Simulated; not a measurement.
# TiCo2: tests of the settings, part 2 of 4

This session on TiCo2 sets out to test the SCF method.

DFT PBEsol, scalar-relativistic, plane waves, PAW.

**4. SCF method set to msr1**

Input file input.yaml:

```yaml
crystal:
  lattice:
    - [0.0, 3.352, 3.352]
    - [3.352, 0.0, 3.352]
    - [3.352, 3.352, 0.0]
  atoms:
    - { symbol: Ti, position: [0.5, 0.5, 0.5], spin: -0.31 }
    - { symbol: Ti, position: [0.75, 0.75, 0.75], spin: -0.31 }
    - { symbol: Co, position: [0.125, 0.125, 0.125], spin: 0.82 }
    - { symbol: Co, position: [0.625, 0.125, 0.125], spin: 0.82 }
    - { symbol: Co, position: [0.125, 0.125, 0.625], spin: 0.82 }
    - { symbol: Co, position: [0.125, 0.625, 0.125], spin: 0.82 }
basis:
  ecutwfc: 420
kpoints:
  mp_grid: { grid: [10, 10, 10] }
hamiltonian:
  xc: pbesol
scf:
  occupations: { method: gaussian, width: 0.1 }
  mixing: { algorithm: msr1 }
  max_iter: 120
  lower_state_search: "off"
  initial_density: { chi_scale: 0, normalization: atom }
output:
  forces: true
  stress: true
  eigenvalues: true
  populations: true
magnetization:
  spin_polarized: true
```

Launch:

```console
dft run input.yaml --threads 1 --pin off --max-ram 2560MiB --backend cpu --events-out ev --progress --plain --runs-dir out
```

The log of the run:

```text
Warning: RAYON_NUM_THREADS=1 ignored (pool sized by the plan → 1); use --threads N
Engine: dft, x86_64-unknown-linux-gnu
Pseudopotentials: kind: paw
Pseudopotential: Ti, paw, valence charge 12, recommended cutoff 420 eV (normal), Ti.paw
Pseudopotential: Co, paw, valence charge 17, recommended cutoff 420 eV (normal), Co.paw
Functional definition: PBEsol
  exchange = pbesol_x
  correlation = pbesol_c
Crystal: 6 atoms, lattice volume = 75.326 Å³
Basis set: ecut = 420 eV, 1459 PW (Γ), exchange–correlation on 64×64×64 points (8 copies of the dense FFT grid, shifted against one another)
Bands: 58, of which v1, the nominal top of the filled ones, is band 46 counted from 1 (45 counted from 0)
Symmetry: 48 space group operations
Space group: Fd-3m (ITA 227), of the structure as read, at distance tolerance 4.2e-5 Å
Magnetic group: BNS 227.128 (UNI 1630), of the structure as read, at distance tolerance 4.2e-5 Å
k-points: 47 of 1000
Non-local potential: Ti, projectors of the file, l = 0: 3, l = 1: 2, l = 2: 3, l = 3: 1
Non-local potential: Co, projectors of the file, l = 0: 3, l = 1: 2, l = 2: 3, l = 3: 1
PAW form: soft (Blöchl's): semilocal exchange-correlation on the pseudo side does not see the compensation charge
PAW frozen core: Ti, regenerated for the run's functional, and the local potential with it (the file was generated under x = pbe(κ = 0.804, μ = 0.2195149727645171), c = pbe(β = 0.06672455060314922))
PAW frozen core: Co, regenerated for the run's functional, and the local potential with it (the file was generated under x = pbe(κ = 0.804, μ = 0.2195149727645171), c = pbe(β = 0.06672455060314922))
PAW one-centre angular grid: Ti, 590 points (default); XC on 64 Gauss nodes
PAW one-centre angular grid: Co, 590 points (default); XC on 64 Gauss nodes
Initial density: superposition of atomic densities (neutral atoms: chi_scale 0, normalization atom)
Starting moments: Σ|m| = 3.9 μB on 6 of 6 sites
Initial wavefunctions: pseudopotential atomic-orbital guess
Functional: x = pbesol(κ = 0.804, μ = 0.12345679012345678), c = pbesol(β = 0.046)
SCF iter   1: F=—  HF=-25325.859631 eV  |F-HF|=—  |Δ(HF+E_count)|=         —  Δρ=1.07e-1 (↑5.87e-2 ↓1.07e-1)  dr2=3.74e1  dr2_m=5.53e-1  M=1.583 μB ∫|m|=2.220 μB  β_m=0.30  ethr=3.10e-3  ⟨swp⟩=3.7  Hψ=15552  notcnv=0
preconditioner: auto → Kerker (q_TF=auto, 2.821 Å⁻¹)  [metal: Δε(μ)=0.013 eV  Ē_g=11.155 eV  σ=0.100 eV  W_gap=0.07  n_scr=26 (ndim 8)  ℏωp=32.0 eV  f_vac=0.000  D(μ)=3.52/eV (n_scr^D=26)]
spin=Collinear: Kerker preconditioning applied to the charge; magnetization (m = ρ↑ − ρ↓) channel mixes plain (no charge-response kernel on spin).
SCF iter   2: F=—  HF=-25323.355685 eV  |F-HF|=—  |Δ(HF+E_count)|=    2.50e0  Δρ=9.23e-2 (↑7.82e-2 ↓9.23e-2)  dr2=1.19e1  dr2_m=7.31e-2  M=2.355 μB ∫|m|=3.314 μB  β_m=0.30  ethr=3.10e-3  ⟨swp⟩=3.0  Hψ=10233  notcnv=0  defer=399
SCF iter   3: F=—  HF=-25322.402947 eV  |F-HF|=—  |Δ(HF+E_count)|=   9.53e-1  Δρ=4.31e-2 (↑2.45e-2 ↓4.31e-2)  dr2=7.35e0  dr2_m=1.34e-1  M=1.687 μB ∫|m|=2.604 μB  β_m=0.30  ethr=3.10e-3  ⟨swp⟩=2.8  Hψ=8321  notcnv=0  defer=394
SCF iter   4: F=—  HF=-25322.125614 eV  |F-HF|=—  |Δ(HF+E_count)|=   2.77e-1  Δρ=6.77e-2 (↑4.42e-2 ↓6.77e-2)  dr2=1.11e1  dr2_m=1.60e-1  M=2.379 μB ∫|m|=3.564 μB  β_m=1.00  ethr=3.10e-3  ⟨swp⟩=2.8  Hψ=9438  notcnv=0  defer=323
SCF iter   5: F=—  HF=-25322.399752 eV  |F-HF|=—  |Δ(HF+E_count)|=   2.74e-1  Δρ=7.05e-2 (↑3.23e-2 ↓7.05e-2)  dr2=1.15e1  dr2_m=3.68e-1  M=1.609 μB ∫|m|=2.678 μB  β_m=0.30  ethr=3.10e-3  ⟨swp⟩=3.4  Hψ=10891  notcnv=0  defer=341
SCF iter   6: F=—  HF=-25321.671982 eV  |F-HF|=—  |Δ(HF+E_count)|=   7.28e-1  Δρ=9.22e-3 (↑9.22e-3 ↓7.96e-3)  dr2=3.06e-1  dr2_m=2.09e-3  M=2.009 μB ∫|m|=3.278 μB  β_m=0.30  ethr=3.10e-3  ⟨swp⟩=2.4  Hψ=7932  notcnv=0  defer=352
SCF iter   7: F=—  HF=-25321.667169 eV  |F-HF|=—  |Δ(HF+E_count)|=   4.81e-3  Δρ=4.04e-3 (↑2.10e-3 ↓4.04e-3)  dr2=3.01e-3  dr2_m=5.53e-3  M=1.939 μB ∫|m|=3.214 μB  β_m=0.30  ethr=3.32e-4  ⟨swp⟩=2.0  Hψ=5763  notcnv=0  defer=335
SCF iter   8: F=—  HF=-25321.672407 eV  |F-HF|=—  |Δ(HF+E_count)|=   5.24e-3  Δρ=2.80e-3 (↑2.80e-3 ↓2.60e-3)  dr2=2.91e-2  dr2_m=7.22e-4  M=1.969 μB ∫|m|=3.272 μB  β_m=0.30  ethr=3.27e-6  ⟨swp⟩=2.0  Hψ=8983  notcnv=0  defer=335
SCF iter   9: F=—  HF=-25321.673267 eV  |F-HF|=—  |Δ(HF+E_count)|=   8.60e-4  Δρ=1.35e-3 (↑9.07e-4 ↓1.35e-3)  dr2=1.04e-3  dr2_m=7.28e-4  M=1.949 μB ∫|m|=3.262 μB  β_m=0.30  ethr=3.27e-6  ⟨swp⟩=2.0  Hψ=7225  notcnv=0  defer=335
SCF iter  10: F=—  HF=-25321.674504 eV  |F-HF|=—  |Δ(HF+E_count)|=   1.24e-3  Δρ=6.13e-4 (↑5.62e-4 ↓6.13e-4)  dr2=2.29e-5  dr2_m=2.28e-4  M=1.957 μB ∫|m|=3.287 μB  β_m=0.30  ethr=1.13e-6  ⟨swp⟩=1.3  Hψ=5331  notcnv=0  defer=335
Mixer restart at iter 10: flushing history
spin-set hold released at iteration 10 (site moments contracting): the magnetisation degrees of freedom join the quasi-Newton model from the next iteration; the mixer history was flushed
SCF iter  11: F=—  HF=-25321.675223 eV  |F-HF|=—  |Δ(HF+E_count)|=   7.18e-4  Δρ=6.24e-4 (↑6.24e-4 ↓5.98e-4)  dr2=7.76e-6  dr2_m=2.53e-4  M=1.962 μB ∫|m|=3.306 μB  β_m=0.65  ethr=2.49e-8  ⟨swp⟩=2.0  Hψ=9780  notcnv=0  defer=335
SCF iter  12: F=—  HF=-25321.676186 eV  |F-HF|=—  |Δ(HF+E_count)|=   9.63e-4  Δρ=1.87e-3 (↑6.68e-4 ↓1.87e-3)  dr2=1.18e-3  dr2_m=1.10e-3  M=1.983 μB ∫|m|=3.363 μB  β_m=0.82  ethr=8.43e-9  ⟨swp⟩=2.6  Hψ=10146  notcnv=0  defer=335  recentre
SCF iter  13: F=—  HF=-25321.676330 eV  |F-HF|=—  |Δ(HF+E_count)|=   1.44e-4  Δρ=2.10e-3 (↑7.29e-4 ↓2.10e-3)  dr2=1.56e-3  dr2_m=1.36e-3  M=1.988 μB ∫|m|=3.378 μB  β_m=0.05  ethr=8.43e-9  ⟨swp⟩=2.0  Hψ=9496  notcnv=0  defer=335
SCF iter  14: F=—  HF=-25321.676178 eV  |F-HF|=—  |Δ(HF+E_count)|=   1.53e-4  Δρ=9.39e-4 (↑7.62e-4 ↓9.39e-4)  dr2=2.55e-5  dr2_m=4.95e-4  M=1.992 μB ∫|m|=3.383 μB  β_m=0.06  ethr=8.43e-9  ⟨swp⟩=2.5  Hψ=9847  notcnv=0  defer=335
SCF iter  15: F=—  HF=-25321.676394 eV  |F-HF|=—  |Δ(HF+E_count)|=   2.17e-4  Δρ=6.32e-4 (↑6.32e-4 ↓4.15e-4)  dr2=4.83e-5  dr2_m=1.85e-4  M=2.019 μB ∫|m|=3.441 μB  β_m=0.09  ethr=8.43e-9  ⟨swp⟩=2.5  Hψ=10484  notcnv=0  defer=333
SCF iter  16: F=—  HF=-25321.677179 eV  |F-HF|=—  |Δ(HF+E_count)|=   7.85e-4  Δρ=4.18e-4 (↑4.18e-4 ↓2.79e-4)  dr2=5.80e-5  dr2_m=6.08e-5  M=2.080 μB ∫|m|=3.584 μB  β_m=0.39  ethr=8.43e-9  ⟨swp⟩=3.0  Hψ=11525  notcnv=0  defer=333
SCF iter  17: F=—  HF=-25321.677601 eV  |F-HF|=—  |Δ(HF+E_count)|=   4.21e-4  Δρ=6.44e-4 (↑5.38e-4 ↓6.44e-4)  dr2=2.73e-5  dr2_m=2.25e-4  M=2.223 μB ∫|m|=3.930 μB  β_m=0.67  ethr=8.43e-9  ⟨swp⟩=3.6  Hψ=12580  notcnv=0  defer=333
SCF iter  18: F=—  HF=-25321.677786 eV  |F-HF|=—  |Δ(HF+E_count)|=   1.85e-4  Δρ=3.40e-4 (↑1.21e-4 ↓3.40e-4)  dr2=9.13e-5  dr2_m=1.90e-5  M=2.181 μB ∫|m|=3.831 μB  β_m=0.83  ethr=8.43e-9  ⟨swp⟩=3.0  Hψ=11308  notcnv=0  defer=335
SCF iter  19: F=—  HF=-25321.677792 eV  |F-HF|=—  |Δ(HF+E_count)|=   6.55e-6  Δρ=1.37e-4 (↑6.84e-5 ↓1.37e-4)  dr2=5.27e-6  dr2_m=6.98e-6  M=2.164 μB ∫|m|=3.790 μB  β_m=0.88  ethr=8.43e-9  ⟨swp⟩=2.5  Hψ=10204  notcnv=0  defer=335
SCF iter  20: F=—  HF=-25321.677796 eV  |F-HF|=—  |Δ(HF+E_count)|=   3.58e-6  Δρ=3.67e-5 (↑1.78e-5 ↓3.67e-5)  dr2=8.49e-7  dr2_m=4.34e-7  M=2.171 μB ∫|m|=3.806 μB  β_m=0.94  ethr=5.73e-9  ⟨swp⟩=2.0  Hψ=7261  notcnv=0  defer=335
SCF iter  21: F=—  HF=-25321.677796 eV  |F-HF|=—  |Δ(HF+E_count)|=   1.71e-7  Δρ=2.67e-5 (↑1.45e-5 ↓2.67e-5)  dr2=1.30e-6  dr2_m=3.76e-8  M=2.173 μB ∫|m|=3.809 μB  β_m=0.95  ethr=9.23e-10  ⟨swp⟩=2.0  Hψ=7118  notcnv=0  defer=335
SCF iter  22: F=-25321.677796 eV  HF=-25321.677796 eV  |F-HF|=1.65e-8  |Δ(HF+E_count)|=   5.10e-8  Δρ=4.03e-6 (↑1.07e-6 ↓4.03e-6)  dr2=1.72e-8  dr2_m=2.04e-9  M=2.173 μB ∫|m|=3.809 μB  ethr=1.09e-10  ⟨swp⟩=8.3  Hψ=19152  notcnv=0
SCF 1 converged in 22 iterations: F = -25321.677796 eV  dr2 = 1.72e-8
SCF converged after 22 iterations
Magnetization: 2.1726 μB (47.0863 up, 44.9137 down)
Absolute magnetization: 3.8087 μB (∫|ρ↑−ρ↓|, with the PAW one-centre terms)
Spin contamination: 0.2583 ħ² per cell (⟨S²⟩ above its minimum at these occupations)
Per-site moments (μB) at R_I (Å): [(-0.2843325087814074, 1.1464742744061027), (-0.2843325087814074, 1.1464742744061027), (0.7435540568322113, 0.9777165463466391), (0.7435540568322108, 0.9777165463466391), (0.7435540568322111, 0.9777165463466391), (0.7435540568322111, 0.9777165463466391)]
Free energy (F): -25321.677796 eV
Harris-Foulkes:  -25321.677796 eV  (|F-HF|=1.65e-8)
Internal energy: -25321.635070 eV  (E = F + TS)
E sigma→0 (E₀):  -25321.656433 eV
Entropy (-TS):   -0.042726 eV (-7.121 meV/atom)
Fermi energy:    16.864259 eV
--- Per-component energies (eV) ---
  E_band       = -1330.589775
  E_kinetic    = 2366.411544
  E_local      = -14360.392787  (includes V_loc(G=0)·N_el)
  E_nonlocal   = 1828.492202
  E_hartree    = 6090.622113
  E_xc         = -827.787695
  E_vxc        = -1065.556689  (∫ρ·V_xc dr)
  E_paw        = -7969.125271  (= ΣΔE_a)
  E_vpaw       = -2280.804809  (= ΣTr[D̂ρ^β])
  E_aug_tail   = 0.000459  (compensation charges beyond the density's cutoff)
  E_ewald      = -12450.888079
  E_core_change = 1.032446  (= ΣΔE_core)
  E_smearing   = -0.042726  (= −TS)
  E_closure    = -0.000000  (closes the sum)
  Σ components = -25321.677796   (vs F -25321.677796, Δ=0.00e0)
--- Forces (eV/Å), atoms counted from 1 ---
  atom   1  Ti    -0.00000000     0.00000000     0.00000000
  atom   2  Ti     0.00000000     0.00000000     0.00000000
  atom   3  Co     0.00000000    -0.00000000     0.00000000
  atom   4  Co     0.00000000    -0.00000000     0.00000000
  atom   5  Co     0.00000000     0.00000000    -0.00000000
  atom   6  Co     0.00000000    -0.00000000    -0.00000000
  max |Σ_I F_I| component: 1.30e-17 eV/Å
--- Stress (GPa, compression-positive) ---
      -11.668261      -0.000000       0.000000
        0.000000     -11.668261      -0.000000
       -0.000000       0.000000     -11.668261
  P = ⅓ Tr σ = -11.6683 GPa (-116.683 kbar)
--- Band table (eV; the first three rows and the last of 94) ---
  k-point 0 ↑: bands = ["-78.3269", "-78.2589", "-78.2589", "-78.2589", "-42.0636", "-41.7968", "-41.7968", "-41.7968", "-41.7000", "-41.7000", "-41.5581", "-41.5581", "-41.5581", "-41.5459", "-41.5459", "-41.5459", "-39.9053", "-39.8218", "-16.3040", "-16.3040", "-16.3040", "-16.1181", "-16.1181", "-16.1181", "8.7391", "11.9417", "12.7265", "12.7265", "12.7265", "13.5150", "13.5150", "13.5150", "13.8014", "13.8014", "15.6877", "15.6877", "15.7269", "15.7269", "15.7269", "15.8189", "15.8189", "15.8583", "15.8583", "15.8583", "16.2135", "16.2135", "16.2135", "17.2136", "17.2136", "17.2136", "17.7852", "17.7852", "17.7852", "18.0505", "19.4434", "19.4434", "22.3897", "22.3897"]
  k-point 1 ↑: bands = ["-78.3257", "-78.2601", "-78.2589", "-78.2589", "-42.0565", "-41.7959", "-41.7937", "-41.7937", "-41.6984", "-41.6984", "-41.5666", "-41.5598", "-41.5598", "-41.5489", "-41.5489", "-41.5459", "-39.9035", "-39.8234", "-16.3060", "-16.3060", "-16.3033", "-16.1194", "-16.1161", "-16.1161", "8.8511", "11.9873", "12.7406", "12.7521", "12.7521", "13.4601", "13.5462", "13.5462", "13.8236", "13.8236", "15.4658", "15.4658", "15.5728", "15.6298", "15.6298", "15.8086", "15.8086", "15.8537", "15.9992", "15.9992", "16.1732", "16.3153", "16.3153", "17.2135", "17.2283", "17.2718", "17.2718", "17.7599", "17.7599", "18.5706", "19.4180", "19.4180", "21.7950", "22.3161"]
  k-point 2 ↑: bands = ["-78.3222", "-78.2636", "-78.2589", "-78.2589", "-42.0370", "-41.7928", "-41.7856", "-41.7856", "-41.6931", "-41.6931", "-41.5905", "-41.5697", "-41.5697", "-41.5526", "-41.5526", "-41.5459", "-39.8985", "-39.8277", "-16.3109", "-16.3109", "-16.3021", "-16.1221", "-16.1111", "-16.1111", "9.1784", "12.0979", "12.7828", "12.8232", "12.8232", "13.3098", "13.6354", "13.6354", "13.8928", "13.8928", "15.1891", "15.2310", "15.2310", "15.2923", "15.2923", "15.8222", "15.8222", "15.8416", "15.8554", "16.0729", "16.0729", "16.5982", "16.5982", "16.7912", "17.2135", "17.3306", "17.3306", "17.7465", "17.7465", "19.1361", "19.3654", "19.3654", "20.7985", "22.0537"]
  k-point 46 ↓: bands = ["-77.4100", "-77.4100", "-77.3753", "-77.3753", "-40.9964", "-40.9964", "-40.8660", "-40.8660", "-40.8123", "-40.8123", "-40.7984", "-40.7984", "-40.7380", "-40.7380", "-40.7091", "-40.7091", "-40.1094", "-40.1094", "-16.5997", "-16.5997", "-16.4663", "-16.4663", "-16.3322", "-16.3322", "11.9392", "11.9392", "12.9720", "12.9720", "14.0290", "14.0290", "14.1671", "14.1671", "14.4271", "14.4271", "14.7461", "14.7461", "15.1302", "15.1302", "15.3183", "15.3183", "15.6276", "15.6276", "16.2417", "16.2417", "16.9911", "16.9911", "17.3266", "17.3266", "17.7320", "17.7320", "18.1228", "18.1228", "18.9083", "18.9083", "18.9887", "18.9887", "19.1747", "19.1747"]
--- Löwdin populations: 6 sites ---
  site symbol       q [e]    m [muB]
     0     Ti     11.7696    -0.3500
     1     Ti     11.7696    -0.3500
     2     Co     16.8324     0.7437
     3     Co     16.8324     0.7437
     4     Co     16.8324     0.7437
     5     Co     16.8324     0.7437
  spilling = 0.012297 (of n_electrons = 92.000000)
```

It took 29 s on 1 thread of Intel Xeon 6975P-C (Granite Rapids), shared host; peak memory 0.62 GiB.

Result: -4220.2761 eV/atom at zero smearing, pressure -11.67 GPa and no gap on the mesh. Site moments in spheres: Ti -0.28 (×2), Co +0.74 (×4) μB; cell moment 2.17 μB.

(Continued in part 3 of 4.)
